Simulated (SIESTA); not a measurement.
**CoIr under changes of volume**

One of the cells (12.708 Å³/atom); the others are scaled copies at fixed shape and fractional positions:

```
Ir Co
1.0
     2.67464    0.00000    0.00000
    -1.33732    2.31631    0.00000
     0.00000    0.00000    4.10252
Ir Co
1 1
Direct
  0.66667 0.33333 0.50000
  0.00000 0.00000 0.00000
```

The cell comes from a database or a generator and needn't be the stable form of this composition.

- Program: SIESTA 5.4.2
- Functional: LDA
- Potentials or basis: PseudoDojo 0.4 standard (LDA files)
- Basis: DZP (energy shift 0.003 Ry; two zetas on semicore shells)
- Grid cutoff: 800 Ry
- Energy shift: 0.003 Ry
- k mesh: 8 × 8 × 5
- Occupations: fermi-dirac, width 0.05 eV
- Spin: collinear spin, ferromagnetic start
- Starting moments: [0.6, 2.0] μB

```tsv
volume (Å³/atom)	energy over the lowest point (meV/atom)	pressure (GPa)	moment (μB per cell)
11.946	6.93	8.2	1.50
12.200	0.00	0.8	1.55
12.454	4.22	-5.7	1.61
12.708	17.96	-11.2	1.68
12.962	39.96	-16.1	1.75
13.216	?	?	?
13.471	104.55	-24.0	1.90
```

Task: What does the run at 13.216 Å³/atom give?

Result: Energy over the lowest point 69.13 meV/atom; pressure -20.3 GPa; moment 1.83 μB per cell.

Worked out: A Birch-Murnaghan fit of order 3 (a polynomial in V^(-2/3)) to the other rows has its minimum at 12.23 Å³/atom with B0 = V·E''(V) = 331 GPa and B' = 6.0 at fixed shape and positions, which overstates the stiffness. It gives 69.12 meV/atom at 13.216 Å³/atom, against the run's 69.13, and -dE/dV = -20.4 GPa, against -20.3. A parabola through the other rows of the moment, of slope 0.302 μB per Å³/atom there, gives 1.82 μB, against the run's 1.83.

Energies are extrapolated to zero smearing.

Caveats: short orbitals over semicore shells can move pressures by several GPa; the basis of atomic orbitals isn't converged, which shifts pressures, moduli and gaps.

Timing: 7 timed runs behind this (LDA single point; inputs of 2 atoms) took 73 to 94 s of wall time each (median 85 s), on one thread of Arm Neoverse V2. Launch command of the longest: `siesta < CoIr.fdf > CoIr.out 2>&1`. The hosts were shared with other jobs, which can slow a run.
